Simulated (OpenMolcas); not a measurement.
# Rh⁵⁺ among point charges: CASSCF and CASPT2 levels and susceptibility, part 2 of 2

How does a field of 6 point charges split the states of Rh⁵⁺, and what χT follows?

OpenMolcas 26.06; ANO-RCC-VTZP, DKH2, active space 4 electrons in 5 orbitals (4d), orbitals: per spin and parity. Surroundings: 6 point charges of -1.7 e arranged as an octahedron (Oh), 2.42 Å from the ion. Earlier steps stand in the parts before.

## (7) CASPT2: IPEA 0.25, imaginary shift 0.1 (closed shells correlated: 4s 4p)

File a.inp:

```
>>> COPY JOB001 $Project.JobIph
&CASPT2
Multistate=5 1 2 3 4 5
NoMult
Frozen=8 6
IPEA=0.25
Imaginary=0.1
MaxIter=60
WThr=0.0 0.3 0.05
PrWF=0.5
NoMix
>>> COPY JOB002 $Project.JobIph
&CASPT2
Multistate=45 1 2 3 4 5 6 7 8 9 10 11 12 13 14 15 16 17 18 19 20 21 22
23 24 25 26 27 28 29 30 31 32 33 34 35 36 37 38 39 40 41 42 43 44 45
NoMult
Frozen=8 6
IPEA=0.25
Imaginary=0.1
MaxIter=60
WThr=0.0 0.3 0.05
PrWF=0.5
NoMix
>>> COPY JOB003 $Project.JobIph
&CASPT2
Multistate=50 1 2 3 4 5 6 7 8 9 10 11 12 13 14 15 16 17 18 19 20 21 22
23 24 25 26 27 28 29 30 31 32 33 34 35 36 37 38 39 40 41 42 43 44 45 46
47 48 49 50
NoMult
Frozen=8 6
IPEA=0.25
Imaginary=0.1
MaxIter=60
WThr=0.0 0.3 0.05
PrWF=0.5
NoMix
```

Command:

```bash
$ OMP_NUM_THREADS=1 MOLCAS_MEM=1689 MOLCAS_PROJECT=a pymolcas a.inp > a.log
```

Output:

```text
Orbital specifications:
      -----------------------

      Symmetry species                           1   2
                                                ag  au
      Frozen orbitals                            8   6
      Inactive orbitals                          1   3
      Active orbitals                            5   0
      Secondary orbitals                        22  23
      Deleted orbitals                           0   0
      Number of basis functions                 36  32
Type of calculation                        SS-CASPT2
      Fock operator                              state-specific
      IPEA shift                                 0.25
      Real shift                                 0.00
      Imaginary shift                            0.10
      The input orbitals will be transformed to quasi-canonical
Reference energy:       -4785.8041199671
      E2 (Non-variational):      -0.3335633626
      Shift correction:          -0.0000839575
      E2 (Variational):          -0.3336473201
      Total energy:           -4786.1377672872
      Residual norm:              0.0000000603
      Reference weight:           0.95268
      Contributions to the CASPT2 correlation energy
      Active & Virtual Only:         -0.0403541891
      One Inactive Excited:          -0.1691464104
      Two Inactive Excited:          -0.1240627631
Reference energy:       -4785.8041199671
      E2 (Non-variational):      -0.3335150961
      Shift correction:          -0.0000838713
      E2 (Variational):          -0.3335989674
      Total energy:           -4786.1377189345
      Residual norm:              0.0000000584
      Reference weight:           0.95270
      Contributions to the CASPT2 correlation energy
      Active & Virtual Only:         -0.0403541358
      One Inactive Excited:          -0.1690964519
      Two Inactive Excited:          -0.1240645083
::    CASPT2 Root  1     Total energy:  -4786.13776729
::    CASPT2 Root  2     Total energy:  -4786.13771893
::    CASPT2 Root  3     Total energy:  -4786.13068050
::    CASPT2 Root  4     Total energy:  -4786.12967336
::    CASPT2 Root  5     Total energy:  -4786.13068052
Orbital specifications:
      -----------------------

      Symmetry species                           1   2
                                                ag  au
      Frozen orbitals                            8   6
      Inactive orbitals                          1   3
      Active orbitals                            5   0
      Secondary orbitals                        22  23
      Deleted orbitals                           0   0
      Number of basis functions                 36  32
Type of calculation                        SS-CASPT2
      Fock operator                              state-specific
      IPEA shift                                 0.25
      Real shift                                 0.00
      Imaginary shift                            0.10
      The input orbitals will be transformed to quasi-canonical
Reference energy:       -4785.7093634251
      E2 (Non-variational):      -0.3405140236
      Shift correction:          -0.0000876841
      E2 (Variational):          -0.3406017077
      Total energy:           -4786.0499651328
      Residual norm:              0.0000009292
      Reference weight:           0.95140
      Contributions to the CASPT2 correlation energy
      Active & Virtual Only:         -0.0423951483
      One Inactive Excited:          -0.1773703890
      Two Inactive Excited:          -0.1207484863
Reference energy:       -4785.7093634251
      E2 (Non-variational):      -0.3404699018
      Shift correction:          -0.0000874769
      E2 (Variational):          -0.3405573787
      Total energy:           -4786.0499208038
      Residual norm:              0.0000009174
      Reference weight:           0.95143
      Contributions to the CASPT2 correlation energy
      Active & Virtual Only:         -0.0423804195
      One Inactive Excited:          -0.1773429127
      Two Inactive Excited:          -0.1207465697
::    CASPT2 Root  1     Total energy:  -4786.04996513
::    CASPT2 Root  2     Total energy:  -4786.04992080
::    CASPT2 Root  3     Total energy:  -4786.04996484
::    CASPT2 Root  4     Total energy:  -4786.04888648
::    CASPT2 Root  5     Total energy:  -4786.04865411
::    CASPT2 Root  6     Total energy:  -4786.04548599
::    CASPT2 Root  7     Total energy:  -4786.04550739
::    CASPT2 Root  8     Total energy:  -4786.04531184
::    CASPT2 Root  9     Total energy:  -4786.04500387
::    CASPT2 Root 10     Total energy:  -4786.04492778
::    CASPT2 Root 11     Total energy:  -4786.04516995
::    CASPT2 Root 12     Total energy:  -4786.04023630
::    CASPT2 Root 13     Total energy:  -4786.04026543
::    CASPT2 Root 14     Total energy:  -4786.04029295
::    CASPT2 Root 15     Total energy:  -4786.03960640
::    CASPT2 Root 16     Total energy:  -4786.03578039
::    CASPT2 Root 17     Total energy:  -4786.03595692
::    CASPT2 Root 18     Total energy:  -4786.03594982
::    CASPT2 Root 19     Total energy:  -4786.03291914
::    CASPT2 Root 20     Total energy:  -4786.02759449
::    CASPT2 Root 21     Total energy:  -4786.02766581
::    CASPT2 Root 22     Total energy:  -4786.02766355
::    CASPT2 Root 23     Total energy:  -4786.02836263
::    CASPT2 Root 24     Total energy:  -4786.02848008
::    CASPT2 Root 25     Total energy:  -4786.02750565
::    CASPT2 Root 26     Total energy:  -4786.02758042
::    CASPT2 Root 27     Total energy:  -4786.02779928
::    CASPT2 Root 28     Total energy:  -4786.02250248
::    CASPT2 Root 29     Total energy:  -4786.02250152
::    CASPT2 Root 30     Total energy:  -4786.02243281
Orbital specifications:
      -----------------------

      Symmetry species                           1   2
                                                ag  au
      Frozen orbitals                            8   6
      Inactive orbitals                          1   3
      Active orbitals                            5   0
      Secondary orbitals                        22  23
      Deleted orbitals                           0   0
      Number of basis functions                 36  32
Type of calculation                        SS-CASPT2
      Fock operator                              state-specific
      IPEA shift                                 0.25
      Real shift                                 0.00
      Imaginary shift                            0.10
      The input orbitals will be transformed to quasi-canonical
Reference energy:       -4785.6615009726
      E2 (Non-variational):      -0.3453295620
      Shift correction:          -0.0000902822
      E2 (Variational):          -0.3454198443
      Total energy:           -4786.0069208168
      Residual norm:              0.0000007530
      Reference weight:           0.95033
      Contributions to the CASPT2 correlation energy
      Active & Virtual Only:         -0.0423454772
      One Inactive Excited:          -0.1850454346
      Two Inactive Excited:          -0.1179386503
Reference energy:       -4785.6615009726
      E2 (Non-variational):      -0.3459041811
      Shift correction:          -0.0000909177
      E2 (Variational):          -0.3459950988
      Total energy:           -4786.0074960714
      Residual norm:              0.0000007491
      Reference weight:           0.95014
      Contributions to the CASPT2 correlation energy
      Active & Virtual Only:         -0.0425439743
      One Inactive Excited:          -0.1853327805
      Two Inactive Excited:          -0.1180274263
::    CASPT2 Root  1     Total energy:  -4786.00692082
::    CASPT2 Root  2     Total energy:  -4786.00749607
::    CASPT2 Root  3     Total energy:  -4786.00689417
::    CASPT2 Root  4     Total energy:  -4786.00656517
::    CASPT2 Root  5     Total energy:  -4786.00658157
::    CASPT2 Root  6     Total energy:  -4786.00544768
::    CASPT2 Root  7     Total energy:  -4786.00351319
::    CASPT2 Root  8     Total energy:  -4786.00365298
::    CASPT2 Root  9     Total energy:  -4786.00365787
::    CASPT2 Root 10     Total energy:  -4786.00244854
::    CASPT2 Root 11     Total energy:  -4786.00228173
::    CASPT2 Root 12     Total energy:  -4786.00190638
::    CASPT2 Root 13     Total energy:  -4786.00217514
::    CASPT2 Root 14     Total energy:  -4785.99846630
::    CASPT2 Root 15     Total energy:  -4785.99834055
::    CASPT2 Root 16     Total energy:  -4785.99840585
::    CASPT2 Root 17     Total energy:  -4785.99378274
::    CASPT2 Root 18     Total energy:  -4785.99376966
::    CASPT2 Root 19     Total energy:  -4785.98733286
::    CASPT2 Root 20     Total energy:  -4785.98706028
::    CASPT2 Root 21     Total energy:  -4785.98668776
::    CASPT2 Root 22     Total energy:  -4785.98613810
::    CASPT2 Root 23     Total energy:  -4785.97735234
::    CASPT2 Root 24     Total energy:  -4785.97443183
::    CASPT2 Root 25     Total energy:  -4785.97377574
::    CASPT2 Root 26     Total energy:  -4785.96426707
::    CASPT2 Root 27     Total energy:  -4785.96424438
::    CASPT2 Root 28     Total energy:  -4785.96447874
::    CASPT2 Root 29     Total energy:  -4785.94910955
::    CASPT2 Root 30     Total energy:  -4785.94914570
```

Time for this run: 13 s (1 thread of Arm Neoverse V1, shared host).

SS-CASPT2: lowest energy less the reference's lowest, -0.3336 hartree; reference weights 0.939 to 0.953.

Spin-free states, with their symmetry labels:

```csv
state,degeneracy,E (cm-1),free-ion L (%)
5E,2,0,D (100)
5T2,3,1624,D (100)
3T1,3,19268,H (88)
3E,2,19527,H (99)
3T2,3,20259,H (91)
3T1,3,20347,H (80)
3T1,3,21394,P (47)
3A2,1,21539,F (100)
3T2,3,22353,F (86)
3A1,1,23006,G (100)
3E,2,23993,G (98)
3T1,3,24165,F (69)
3T1,3,24167,G (79)
3T2,3,25298,G (95)
1E,2,28649,I (94)
1T2,3,28765,I (87)
3E,2,28854,D (99)
1A2,1,29035,I (100)
1T2,3,29439,I (58)
3T2,3,29608,D (99)
1A1,1,29694,I (70)
1T1,3,29766,I (76)
1T2,3,30581,I (54)
1E,2,31597,G (95)
```

With spin-orbit coupling:

| E (cm-1) | Degeneracy | Label | 2S+1 |
| --- | --- | --- | --- |
| 0 | 1 | A1 | 5 |
| 630 | 3 | T1 | 5 |
| 1420 | 2 | E | 5 |
| 1690 | 3 | T2 | 5 |
| 2250 | 1 | A2 | 5 |
| 3310 | 3 | T2 | 5 |
| 3670 | 3 | T1 | 5 |
| 4520 | 1 | A1 | 5 |
| 4740 | 3 | T1 | 5 |
| 4820 | 2 | E | 5 |
| 5100 | 3 | T2 | 5 |
| 18450 | 1 | A1 | 3 |
| 19730 | 3 | T2 | 3 |
| 20040 | 2 | E | 3 |
| 20260 | 3 | T1 | 3 |
| 20970 | 3 | T1 | 3 |
| 21160 | 1 | A1 | 3 |
| 21440 | 3 | T1 | 3 |
| 21460 | 3 | T2 | 3 |
| 21590 | 2 | E | 3 |
| 22300 | 3 | T1 | 3 |
| 22400 | 1 | A1 | 3 |
| 22630 | 3 | T1 | 3 |
| 22640 | 3 | T2 | 3 |

Powder χT (cm³ K/mol): 0.00 at 2 K, 0.01 at 5 K, 0.02 at 10 K, 0.04 at 20 K, 0.09 at 50 K, 0.18 at 100 K, 0.28 at 150 K, 0.37 at 200 K, 0.47 at 250 K, 0.56 at 300 K.

## (8) The methods side by side

A. CASSCF
B. SS-CASPT2, IPEA 0.25, imaginary shift 0.1 (closed shells correlated: 4s 4p)

```csv
method,ground state,first state of that spin (cm-1),first gap with spin-orbit (cm-1),χT at 300 K
A,5E,5T2 1796,584.1,0.62
B,5E,5T2 1624,632.6,0.56
```

## (9) Results

The summary covers parts 1 to 2.

| quantity | value |
| --- | --- |
| method | SS-CASPT2, IPEA 0.25, imaginary shift 0.1 (closed shells correlated: 4s 4p) |
| spin-free ground state | 5E, 2-fold in its orbital part |
| first state of the same spin within the active space | 5T2 at 1620 cm⁻¹ |
| lowest level | 1-fold A1 |
| next level | 632.6 cm⁻¹ |
| χT at 300 K | 0.56 cm³ K/mol |
| effective moment at 300 K | 2.12 μB |

Cost by method:

```csv
method,time of its own steps,time with the reference
A. CASSCF,31 s,31 s
"B. SS-CASPT2, IPEA 0.25, imaginary shift 0.1, +4s 4p",13 s,44 s
```

Times are of one thread on a shared host.

In words: The spin-free ground state (5E) comes to 100 % from free-ion D terms and keeps the highest spin of the shell. χT at 300 K is 0.56, against 3.01 cm³ K/mol for the spin alone, so spin-orbit coupling lowers it. An active space of the d shell alone favours high spin; real ions in strong fields can be low spin. CASPT2 does not keep the components of a term degenerate, and the means are used. An orbital doublet at a regular site is open to a Jahn-Teller distortion, which this geometry leaves out. The field of point charges can differ much from that of real complexes. With metal d orbitals alone active, the gaps between spin states are rough; where two lie within a few thousand cm-1, their order is open. Point charges carry no covalency, so the field is a model and not that of real ligands.
